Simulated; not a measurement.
KDyO3, 5 atoms in the cell. Symmetry: Pm-3m, No. 221, cubic system. The conventional cell has a = 4.469 Å, b = 4.469 Å, c = 4.469 Å, α = 90.00°, β = 90.00°, γ = 90.00°. Dy (site symmetry m-3m) has 6 O at 2.23 Å as nearest neighbours. K (site symmetry m-3m) is surrounded by 12 O at 3.16 Å. O (site symmetry 4/mmm) has 2 Dy at 2.23 Å as nearest neighbours. The cell comes from a database or a generator and needn't be the stable form of this composition.

```yaml
Program: an electronic-structure code
Task: single point
Functional: RPBE
Potentials_or_basis: built-in PAW
Cutoff: "420 eV (not typed: the program's choice for these potentials)"
k_mesh: 6 × 6 × 6
Occupations: gaussian, width 0.05 eV
Spin: collinear spin, ferromagnetic start
Starting_moments: "[5.0, 0.0, 0.0, 0.0, 0.0] μB"
```

Potentials or basis: built-in PAW.

The run is started by

```bash
$ dft run input.yaml --threads 2 --pin off --max-ram 5632MiB --backend cpu --events-out ev --progress --plain --runs-dir out
```

Hardware: 2 threads of Arm Neoverse V2 (shared host).

Q: Estimate the wall time of this run.

A: Wall time 11 s on 2 threads of Arm Neoverse V2, on a shared host, peak memory 0.38 GiB. Counts: scf iterations 22, plane waves 1743, k points 20, bands 32.
